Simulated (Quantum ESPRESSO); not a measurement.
Si2Ru:

```xyz
3
Lattice="2.9269 -0.0155 -0.0343 -0.0155 2.9337 0.0928 -0.0628 0.1702 5.2665" Properties=species:S:1:pos:R:3 pbc="T T T"
Si    1.5057    1.5877    3.8276
Si    1.2454    1.7108    1.3936
Ru    0.0820    2.7236    0.1967
```

The cell comes from a database or a generator and needn't be the stable form of this composition.

| Property | Result |
| --- | --- |
| Program | Quantum ESPRESSO 7.5 |
| Task | relaxation of the atoms |
| Functional | PW91 |
| Potentials or basis | PseudoDojo 0.5 SR PBE stringent |
| Cutoff | 1143 eV |
| Density cutoff | 4572 eV |
| k mesh | 5 × 5 × 3 |
| Occupations | gaussian, width 0.2 eV |
| Spin | no spin polarisation |

At the start: volume 15.06 Å³/atom.

Q: Where does the relaxation end?

A: Over 16 steps the energy falls by 555.6 meV/atom; space group P-1 (No. 2, to 0.05 Å).

The path:
| step | energy change (eV) | largest force (eV/Å) |
| --- | --- | --- |
| 1 | 0.0000 | 9.5541 |
| 2 | -1.5250 | 0.8309 |
| 3 | -1.5577 | 0.6525 |
| 4 | -1.5812 | 0.5360 |
| 5 | -1.6062 | 0.4123 |
| 6 | -1.6307 | 0.5074 |
| 7 | -1.6488 | 0.5566 |
| 8 | -1.6582 | 0.4059 |
| 9 | -1.6646 | 0.1259 |
| 10 | -1.6656 | 0.0917 |
| 11 | -1.6660 | 0.0830 |
| 12 | -1.6664 | 0.0502 |
| 13 | -1.6666 | 0.0413 |
| 14 | -1.6667 | 0.0341 |
| 15 | -1.6668 | 0.0187 |
| 16 | -1.6668 | 0.0075 |

Final structure:
```cif
data_structure
_symmetry_space_group_name_H-M 'P 1'
_symmetry_Int_Tables_number 1
_cell_length_a 2.9272
_cell_length_b 2.9352
_cell_length_c 5.2696
_cell_angle_alpha 86.334
_cell_angle_beta 91.363
_cell_angle_gamma 90.627
_cell_volume 45.17
loop_
_atom_site_label
_atom_site_type_symbol
_atom_site_fract_x
_atom_site_fract_y
_atom_site_fract_z
_atom_site_occupancy
Si1 Si 0.49341 0.52084 0.72249 1
Si2 Si 0.50685 0.47926 0.27755 1
Ru1 Ru 0.99974 0.99990 0.99997 1
```

Caveat: the k mesh is coarse (spacing up to 0.43 Å⁻¹), so the values aren't converged; the potentials were made for another functional, which shifts forces and pressure.

Timing: the PW91 relaxation behind this (3 atoms in its input) took 5.8 min of wall time on one thread of AMD EPYC 7R43 (Zen 3). Launch command: `OMP_NUM_THREADS=1 pw.x -in pw.in > pw.out`. The host was shared with other jobs.
